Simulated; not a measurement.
# LiPS3: densities and their differences

Aim: see in LiPS3 how the density differs from that of free atoms, which states sit where, how charge passes between sublattices, where a hole goes and how expansion changes the bonding charge. The geometry is as listed and is not relaxed.

Method: DFT PBE, scalar-relativistic, plane waves, PAW.

### 1 The structure to begin with

The structure is monoclinic, space group C2/m (No. 12). The conventional cell has a = 11.116 Å, b = 7.007 Å, c = 6.525 Å, α = 90.00°, β = 125.57°, γ = 90.00°. Li (site symmetry 2) has 4 S at 2.56 to 2.60 Å as nearest neighbours. P (site symmetry m) has 4 S at 1.96 to 2.14 Å as nearest neighbours. Around S (site symmetry 2) lie 2 P at 2.14 Å. S (site symmetry m) has 1 P at 1.98 Å and 2 Li at 2.60 Å as nearest neighbours. S (site symmetry m) has 1 P at 1.96 Å and 2 Li at 2.56 Å as nearest neighbours.

Structure file:

```cif
data_structure
_symmetry_space_group_name_H-M 'P 1'
_symmetry_Int_Tables_number 1
_cell_length_a 6.5699
_cell_length_b 6.5699
_cell_length_c 6.5251
_cell_angle_alpha 119.479
_cell_angle_beta 119.479
_cell_angle_gamma 64.453
_cell_volume 206.69
loop_
_atom_site_label
_atom_site_type_symbol
_atom_site_fract_x
_atom_site_fract_y
_atom_site_fract_z
_atom_site_occupancy
Li1 Li 0.75930 0.24070 0.00000 1
Li2 Li 0.24070 0.75930 0.00000 1
P1 P 0.15390 0.15390 0.58060 1
P2 P 0.84610 0.84610 0.41940 1
S1 S 0.22120 0.77880 0.50000 1
S2 S 0.77880 0.22120 0.50000 1
S3 S 0.19780 0.19780 0.32610 1
S4 S 0.80220 0.80220 0.67390 1
S5 S 0.31920 0.31920 0.93850 1
S6 S 0.68080 0.68080 0.06150 1
```

The structure comes from the Crystallography Open Database.

### 2 Self-consistent density

input.yaml reads:

```yaml
crystal:
  lattice:
    - [5.5578, -3.5035, 0.0]
    - [5.5578, 3.5035, 0.0]
    - [-3.7957895619, 0.0, 5.3074392707]
  atoms:
    - { symbol: Li, position: [0.7593, 0.2407, 0.0] }
    - { symbol: Li, position: [0.2407, 0.7593, 0.0] }
    - { symbol: P, position: [0.1539, 0.1539, 0.5806] }
    - { symbol: P, position: [0.8461, 0.8461, 0.4194] }
    - { symbol: S, position: [0.2212, 0.7788, 0.5] }
    - { symbol: S, position: [0.7788, 0.2212, 0.5] }
    - { symbol: S, position: [0.1978, 0.1978, 0.3261] }
    - { symbol: S, position: [0.8022, 0.8022, 0.6739] }
    - { symbol: S, position: [0.3192, 0.3192, 0.9385] }
    - { symbol: S, position: [0.6808, 0.6808, 0.0615] }
basis:
  ecutwfc: 420
  fft_grid_basis: typed
kpoints:
  mp_grid: { grid: [6, 6, 6] }
hamiltonian:
  xc: pbe
  pseudopotentials: { kind: paw }
scf:
  occupations: { method: gaussian, width: 0.05 }
output:
  forces: true
  stress: true
  eigenvalues: true
  bader: true
  write_density: true
  volumetric_format: npy
  elf: true
```

Run with:

```bash
$ dft run input.yaml --threads 2 --pin off --max-ram 4096MiB --backend cpu --events-out ev --progress --plain --runs-dir out
```

The program printed, cut to the lines that bear on the results:

```text
Warning: RAYON_NUM_THREADS=2 ignored (pool sized by the plan → 2); use --threads N
[...]
Pseudopotentials: kind: paw
Pseudopotential: Li, paw, valence charge 3, recommended cutoff 420 eV (normal), Li.paw
Pseudopotential: P, paw, valence charge 5, recommended cutoff 420 eV (normal), P.paw
Pseudopotential: S, paw, valence charge 6, recommended cutoff 420 eV (normal), S.paw
Functional definition: PBE
[...]
Crystal: 10 atoms, lattice volume = 206.690 Å³
Basis set: ecut = 420 eV, 3981 PW (Γ), exchange–correlation on 90×90×90 points (8 copies of the dense FFT grid, shifted against one another)
Bands: 36, of which v1, the nominal top of the filled ones, is band 26 counted from 1 (25 counted from 0)
Symmetry: 4 space group operations
Space group: C2/m (ITA 12), of the structure as read, at distance tolerance 5.9e-5 Å
k-points: 68 of 216
[...]
SCF iter   1: F=—  HF=-7338.764047 eV  |F-HF|=—  |Δ(HF+E_count)|=         —  Δρ=1.52e-3  dr2=4.81e-3  ethr=1.77e-3  ⟨swp⟩=8.5  Hψ=13942  notcnv=0  defer=40
[...]
SCF iter   7: F=-7338.761379 eV  HF=-7338.761379 eV  |F-HF|=2.11e-9  |Δ(HF+E_count)|=   7.38e-8  Δρ=2.74e-6  dr2=1.99e-8  ethr=1.92e-10  ⟨swp⟩=12.5  Hψ=13062  notcnv=0
[...]
SCF converged after 7 iterations
Free energy (F): -7338.761379 eV
[...]
E sigma→0 (E₀):  -7338.761379 eV
Fermi energy:    4.744643 eV
[...]
--- Forces (eV/Å), atoms counted from 1 ---
  atom   1  Li    -0.00000000     0.00950631     0.00000000
  atom   2  Li     0.00000000    -0.00950631     0.00000000
  atom   3  P     -0.37522142    -0.00000000    -0.27945088
  atom   4  P      0.37522142     0.00000000     0.27945088
  atom   5  S      0.00000000    -0.40496913    -0.00000000
  atom   6  S     -0.00000000     0.40496913     0.00000000
  atom   7  S      0.43294045    -0.00000000    -0.45431337
  atom   8  S     -0.43294045     0.00000000     0.45431337
[...]
--- Stress (GPa, compression-positive) ---
        2.617632      -0.000000      -0.269929
       -0.000000       1.870356      -0.000000
       -0.269931      -0.000000       3.769443
  P = ⅓ Tr σ = 2.7525 GPa (27.525 kbar)
--- Band table (eV; the first three rows and the last of 68) ---
[...]
--- Bader charges: 10 sites ---
  site symbol  charge [e]  shift [e]
     0     Li      0.8923     0.0004
     1     Li      0.8923     0.0004
     2      P      1.5536     0.0107
     3      P      1.5536     0.0107
     4      S     -0.5577     0.0062
     5      S     -0.5577     0.0062
     6      S     -0.9068     0.0025
     7      S     -0.9068     0.0025
     8      S     -0.9813     0.0016
     9      S     -0.9813     0.0016
  estimated error of the sums over rays = 4.7e-4 e
```

It took 2 min on 2 threads of Arm Neoverse N1, shared host; peak memory 0.68 GiB.

### 3 The fields of the base run

Axes a, b and c in the maps are those of this run's conventional cell (a, b, c = 11.116, 7.007, 6.525 Å).

Density in a lattice plane of the grid's cell (edges 11.12 and 6.53 Å, at 0.000 of the third edge), which holds P and S.

Ten even steps from ' ' (0.01 e/Å³) to '@' (1.21 e/Å³):
```
          ::%%--==%%::    ..==**++::      ....  
        ..++@@@@##::        ....      ::++**--..
      ..--%%%%==..                  --%%%%@@--  
    ..====**==..                  --@@  **##::..
..::==::  ++--..                ..**@@@@@@**--::
::--==--####++==..              ..==++####--==--
..::--**@@@@@@**..                ..--++  ::==::
  ..::##**  @@--                  ..==**====..  
    --@@%%%%--                  ..==%%%%--..    
  ..--**++::      ....        ::##@@@@++..      
    ....      ::++**==..    ::%%==--%%::        
            --@@**%%++..  ..++%%**@@--          
```
Columns run along the first of these edges and rows up along the second, over one cell in 24 and 12 even steps from the bottom left corner. Atoms in the plane (fractional): P at (0.15, 0.58), P at (0.85, 0.42), S at (0.20, 0.33), S at (0.80, 0.67), S at (0.32, 0.94), S at (0.68, 0.06).

ELF in the same plane.

Ten even steps from ' ' (0.00) to '@' (0.92):
```
..      --%%%%  ..@@%%::..##%%%%@@@@--  --##%%**
..      ==####**%%%%==  ..==**##++  ..##@@@@@@##
      ::**@@@@##==..              --%%##++@@%%--
    ::==--**##::                ==@@%%  ::##++::
..::++    ==**--==::          ..%%@@##++%%%%++--
..====..%%@@%%%%%%==          ==%%%%%%@@%%..====
..--++%%%%++##@@%%..          ::==--**==    ++::
  ::++##::  %%@@==                ::##**--==::  
  --%%@@++##%%--              ..==##@@@@**::    
..##@@@@@@##..  ++##**==..  ==%%%%**####==      
..**%%##--  --@@@@%%%%##..::%%@@..  %%%%--      
  ....    ++@@@@--**@@**  **@@**--@@@@++    ....
```
Columns run along the first of these edges and rows up along the second, over one cell in 24 and 12 even steps from the bottom left corner. Atoms in the plane (fractional): P at (0.15, 0.58), P at (0.85, 0.42), S at (0.20, 0.33), S at (0.80, 0.67), S at (0.32, 0.94), S at (0.68, 0.06).

Both are smooth fields of the valence electrons: close to the nuclei they are not physical.

Outside the cores ELF peaks at 0.95 beside S, off the lines to its neighbours, 0.9 Å from S; 0.93 on the S–Li line, 0.9 Å from S; 0.91 on the P–S line, 0.8 Å from P.

The reference for the deformation density is the superposition of neutral spherical atoms (taken from a run stopped after its first cycle, not shown).

Deformation density: the crystal less neutral atoms. These are valence pseudo-densities (PAW): inside the atomic spheres they are not the true ones.

Deformation density in a lattice plane of the grid's cell (edges 6.57 and 6.53 Å, at 0.221 of the third edge), which holds Li and S.

Ten even steps from '0' (-121.19 × 10⁻³ e/Å³) to '9' (269.21 × 10⁻³ e/Å³):
```
222333444444443332222222
222333332244433332222222
222334432344333222222222
222346764433332222222222
222359975333222222233333
321257643222222223333333
420132112222222223444444
630000122222222223454356
620134433333322223431367
311577533333322111211466
225774234433222112443443
235421244433222235654332
333102444332222345543322
333332223222223344333223
455410122222223333322233
454211122222233332222334
443222222333333222222334
332222233333333322223333
222223333333333322223333
222233344444443332222222
```
Columns run along the first of these edges and rows up along the second, over one cell in 24 and 20 even steps from the bottom left corner. Atoms in the plane (fractional): Li at (0.76, 0.00), S at (0.78, 0.50).

*Describe the bonding charge.*

- P–S (1.96 Å): Δρ is +0.28 e/Å³ at the midpoint, where it peaks: a build-up of bond charge, the mark of a shared pair.
- Li–S (2.56 Å): Δρ is +0.05 e/Å³ at the midpoint.
- P–S (2.14 Å): Δρ is +0.22 e/Å³ at the midpoint, where it peaks: charge gathers in the bond, as in covalent bonding.
- In all about 0.22 e an atom is rearranged against the free atoms.
- Bader charges: Li +0.89, P +1.55 and S −0.98 to −0.56 e.

### 4 Densities by energy window

The windows are set from the levels of the base run, in eV from its Fermi level.

input.yaml: that of step 2 with these lines changed.

```diff
@@ -26,9 +26,28 @@
   occupations: { method: gaussian, width: 0.05 }
+  n_extra_bands: 10
 output:
   forces: true
-  stress: true
+  stress: false
   eigenvalues: true
-  bader: true
-  write_density: true
+  bader: false
+  write_density: false
   volumetric_format: npy
-  elf: true
+  band_densities:
+    - { e_range: [-1.53, -0.92] }
+    - { e_range: [0.92, 1.53] }
+    - { e_range: [-4.54, -3.33] }
+    - { e_range: [-3.33, -2.13] }
+    - { e_range: [-4.55, -0.9] }
+    - { e_range: [-7.26, -4.97] }
+    - { e_range: [-8.91, -7.91] }
+  dos:
+    e_range: [-30, 8]
+    de: 0.02
+    method: { smearing: { sigma: 0.03, scheme: gaussian } }
+    projected: { site_lists: { Li: [Li], P: [P], S: [S] } }
+checkpoint:
+  read: start.run
+  write: ck
+  compress: false
+  write_wavefunctions: false
+  write_every: 100000
```

Run with:

```bash
$ dft run input.yaml --threads 2 --pin off --max-ram 4096MiB --backend cpu --events-out ev --progress --plain --runs-dir out
```

The program printed, cut to the lines that bear on the results:

```text
Warning: RAYON_NUM_THREADS=2 ignored (pool sized by the plan → 2); use --threads N
scf.n_extra_bands = 10 over 26 filled bands (N_el = 52.0): the run solves 36 bands
[...]
[... 5 set-up lines as earlier in the session ...]
[...]
Crystal: 10 atoms, lattice volume = 206.690 Å³
Basis set: ecut = 420 eV, 3981 PW (Γ), exchange–correlation on 90×90×90 points (8 copies of the dense FFT grid, shifted against one another)
Bands: 36, of which v1, the nominal top of the filled ones, is band 26 counted from 1 (25 counted from 0)
[... 2 set-up lines as earlier in the session ...]
[...]
  atom   4  P      0.37520351     0.00000000     0.27942429
  atom   5  S      0.00000000    -0.40497357    -0.00000000
  atom   6  S     -0.00000000     0.40497357     0.00000000
  atom   7  S      0.43294563    -0.00000000    -0.45433078
  atom   8  S     -0.43294563     0.00000000     0.45433078
[...]
--- Band table (eV; the first three rows and the last of 68) ---
[...]
--- Band densities, each state counted as filled ---
  window                                       electrons  max residual (eV)  cut levels
  e_range: [-1.53, -0.92]                       3.037037             2.3e-6           0
  e_range: [0.92, 1.53]                         1.611111             2.2e-4           0
  e_range: [-4.54, -3.33]                       4.407407             2.3e-6           0
  e_range: [-3.33, -2.13]                       9.203704             2.3e-6           0
  e_range: [-4.55, -0.9]                       22.000000             2.3e-6           0
  e_range: [-7.26, -4.97]                      10.000000             2.4e-6           0
  e_range: [-8.91, -7.91]                       2.000000             1.6e-6           0
```

Wall time 32 s (2 threads of Arm Neoverse N1, shared host); peak memory 0.68 GiB.

| window (eV from the valence-band maximum) | what it holds | electrons a cell | main Löwdin character |
| --- | --- | --- | --- |
| −8.0 to −7.0 eV | a separate group of bands | 2.00 | S 3s (45 %), S 3p (35 %) and P 3s (15 %) |
| −6.3 to −4.0 eV | a separate group of bands | 10.00 | S 3p (60 %), P 3p (30 %) and S 3s (10 %) |
| −3.6 to 0.0 eV | the whole upper valence band | 22.00 | S 3p (95 %) |
| −3.6 to −2.4 eV | the lower third of the upper valence band | 4.41 | S 3p (80 %) and P 3p (10 %) |
| −2.4 to −1.2 eV | the middle third of the upper valence band | 9.20 | S 3p (95 %) |
| −0.6 to 0.0 eV | the top of the valence band | 3.04 | S 3p (over 95 %) |
| +1.9 to +2.5 eV | the bottom of the conduction band | 1.61 | S 3p (55 %), P 3p (20 %) and P 3s (20 %) |

Density of the top of the valence band, scaled to one electron a cell, in a lattice plane of the grid's cell (edges 6.57 and 6.53 Å, at 0.221 of the third edge), which holds Li and S.

Ten even steps from '0' (-4.34 × 10⁻³ per Å³) to '9' (49.62 × 10⁻³ per Å³):
```
000113689754321100000000
001124786664311100000000
001134543443211000000000
001122212332110000000111
101111112211000000111111
111111111110000001123321
111111110000000012367532
111011111111000124799531
111111111111101125753211
101111233321101122001221
011112576421101123566311
112223797321001247985210
124422674211011256642100
257621332110011233221001
368621111100011111110011
345311010000011111000112
222110011111110000000111
111100111221111000000111
110011123332211100000011
000112357653221110000000
```
Columns run along the first of these edges and rows up along the second, over one cell in 24 and 20 even steps from the bottom left corner. Atoms in the plane (fractional): Li at (0.76, 0.00), S at (0.78, 0.50).

Löwdin projections on the PAW files' atomic orbitals give S 3p (over 95 %). In space (atomic cells sized by Bader volumes) the density divides as S over 95 %, P little and Li little. 

### 5 The crystal without its Li atoms

The atoms left keep their places in the same cell.

input.yaml reads:

```yaml
crystal:
  lattice:
    - [5.5578, -3.5035, 0.0]
    - [5.5578, 3.5035, 0.0]
    - [-3.7957895619, 0.0, 5.3074392707]
  atoms:
    - { symbol: P, position: [0.1539, 0.1539, 0.5806], spin: 1.0 }
    - { symbol: P, position: [0.8461, 0.8461, 0.4194], spin: 1.0 }
    - { symbol: S, position: [0.2212, 0.7788, 0.5], spin: 1.0 }
    - { symbol: S, position: [0.7788, 0.2212, 0.5], spin: 1.0 }
    - { symbol: S, position: [0.1978, 0.1978, 0.3261], spin: 1.0 }
    - { symbol: S, position: [0.8022, 0.8022, 0.6739], spin: 1.0 }
    - { symbol: S, position: [0.3192, 0.3192, 0.9385], spin: 1.0 }
    - { symbol: S, position: [0.6808, 0.6808, 0.0615], spin: 1.0 }
magnetization:
  spin_polarized: true
basis:
  ecutwfc: 420
  fft_grid_basis: typed
kpoints:
  mp_grid: { grid: [6, 6, 6] }
hamiltonian:
  xc: pbe
  pseudopotentials: { kind: paw }
scf:
  occupations: { method: gaussian, width: 0.1 }
output:
  forces: true
  stress: true
  eigenvalues: true
  bader: true
  write_density: true
  volumetric_format: npy
  populations: true
```

Run with:

```bash
$ dft run input.yaml --threads 2 --pin off --max-ram 4096MiB --backend cpu --events-out ev --progress --plain --runs-dir out
```

The program printed, cut to the lines that bear on the results:

```text
Warning: RAYON_NUM_THREADS=2 ignored (pool sized by the plan → 2); use --threads N
[...]
[... 4 set-up lines as earlier in the session ...]
[...]
Crystal: 8 atoms, lattice volume = 206.690 Å³
Basis set: ecut = 420 eV, 3981 PW (Γ), exchange–correlation on 90×90×90 points (8 copies of the dense FFT grid, shifted against one another)
Bands: 35, of which v1, the nominal top of the filled ones, is band 23 counted from 1 (22 counted from 0)
[... 2 set-up lines as earlier in the session ...]
Magnetic group: BNS 12.58 (UNI 65), of the structure as read, at distance tolerance 5.9e-5 Å
k-points: 68 of 216
[...]
Starting moments: Σ|m| = 8 μB on 8 of 8 sites
[...]
        0.000000       1.495683      -0.000000
        0.483319      -0.000000       1.172956
  P = ⅓ Tr σ = 1.1654 GPa (11.654 kbar)
--- Band table (eV; the first three rows and the last of 136) ---
[...]
--- Löwdin populations: 8 sites ---
  site symbol       q [e]    m [muB]
     0      P      4.0802    -0.0197
     1      P      4.0802    -0.0197
     2      S      6.0795     0.1012
     3      S      6.0795     0.1012
     4      S      6.2367     0.2612
     5      S      6.2367     0.2612
     6      S      6.1947     0.2252
     7      S      6.1947     0.2252
  spilling = 0.017782 (of n_electrons = 46.000000)
--- Bader charges: 8 sites ---
  site symbol  charge [e]  shift [e]    m [muB]
     0      P      1.5709     0.0084    -0.0111
     1      P      1.5709     0.0084    -0.0111
     2      S     -0.4343     0.0052     0.1030
     3      S     -0.4343     0.0052     0.1030
     4      S     -0.5408     0.0019     0.2552
     5      S     -0.5408     0.0019     0.2552
     6      S     -0.5959     0.0014     0.2198
     7      S     -0.5959     0.0014     0.2198
  estimated error of the sums over rays = 4.6e-4 e
```

Wall time 3 min (2 threads of Arm Neoverse N1, shared host); peak memory 0.91 GiB.

### 6 The Li sublattice alone

The atoms left keep their places in the same cell.

input.yaml reads:

```yaml
crystal:
  lattice:
    - [5.5578, -3.5035, 0.0]
    - [5.5578, 3.5035, 0.0]
    - [-3.7957895619, 0.0, 5.3074392707]
  atoms:
    - { symbol: Li, position: [0.7593, 0.2407, 0.0] }
    - { symbol: Li, position: [0.2407, 0.7593, 0.0] }
basis:
  ecutwfc: 420
  fft_grid_basis: typed
kpoints:
  mp_grid: { grid: [6, 6, 6] }
hamiltonian:
  xc: pbe
  pseudopotentials: { kind: paw }
scf:
  occupations: { method: gaussian, width: 0.1 }
output:
  forces: true
  stress: true
  eigenvalues: true
  bader: true
  write_density: true
  volumetric_format: npy
```

Run with:

```bash
$ dft run input.yaml --threads 2 --pin off --max-ram 4096MiB --backend cpu --events-out ev --progress --plain --runs-dir out
```

The program printed, cut to the lines that bear on the results:

```text
Warning: RAYON_NUM_THREADS=2 ignored (pool sized by the plan → 2); use --threads N
[...]
[... 3 set-up lines as earlier in the session ...]
[...]
Crystal: 2 atoms, lattice volume = 206.690 Å³
Basis set: ecut = 420 eV, 3981 PW (Γ), exchange–correlation on 90×90×90 points (8 copies of the dense FFT grid, shifted against one another)
Bands: 7, of which v1, the nominal top of the filled ones, is band 3 counted from 1 (2 counted from 0)
[... 2 set-up lines as earlier in the session ...]
k-points: 68 of 216
[...]
SCF iter   1: F=—  HF=-407.275533 eV  |F-HF|=—  |Δ(HF+E_count)|=         —  Δρ=9.61e-4  dr2=8.81e-3  ethr=1.77e-3  ⟨swp⟩=4.2  Hψ=3441  notcnv=0
[...]
--- Forces (eV/Å), atoms counted from 1 ---
  atom   1  Li     0.00000000    -0.01636827     0.00000000
  atom   2  Li     0.00000000     0.01636827    -0.00000000
[...]
--- Stress (GPa, compression-positive) ---
       -0.534836       0.000000      -0.068638
        0.000000      -1.053106       0.000000
       -0.068638       0.000000      -0.468725
  P = ⅓ Tr σ = -0.6856 GPa (-6.856 kbar)
--- Band table (eV; the first three rows and the last of 68) ---
  k-point 0: bands = ["-50.4212", "-50.4201", "-3.2532", "-0.5570", "0.7243", "1.0046", "1.2693"]
[...]
--- Bader charges: 2 sites ---
  site symbol  charge [e]  shift [e] shared [e]
     0     Li      0.4074     0.0005     0.0000
     1     Li      0.4074     0.0005     0.0000
  maxima off the nuclei: 3, with 0.8148 electrons
  on the straight line to a nucleus their density falls by 4.6e-3 to 2.8e-2 of itself; PAW files or a low cutoff
  can make one that falls by little (a run on other files and one at a higher cutoff tell): if they did, read the shared
  charge, to which what the maxima have on the atom's side is counted
  estimated error of the sums over rays = 3.8e-4 e
```

It took 35 s on 2 threads of Arm Neoverse N1, shared host; peak memory 0.42 GiB.

(Continued in part 2 of 2.)
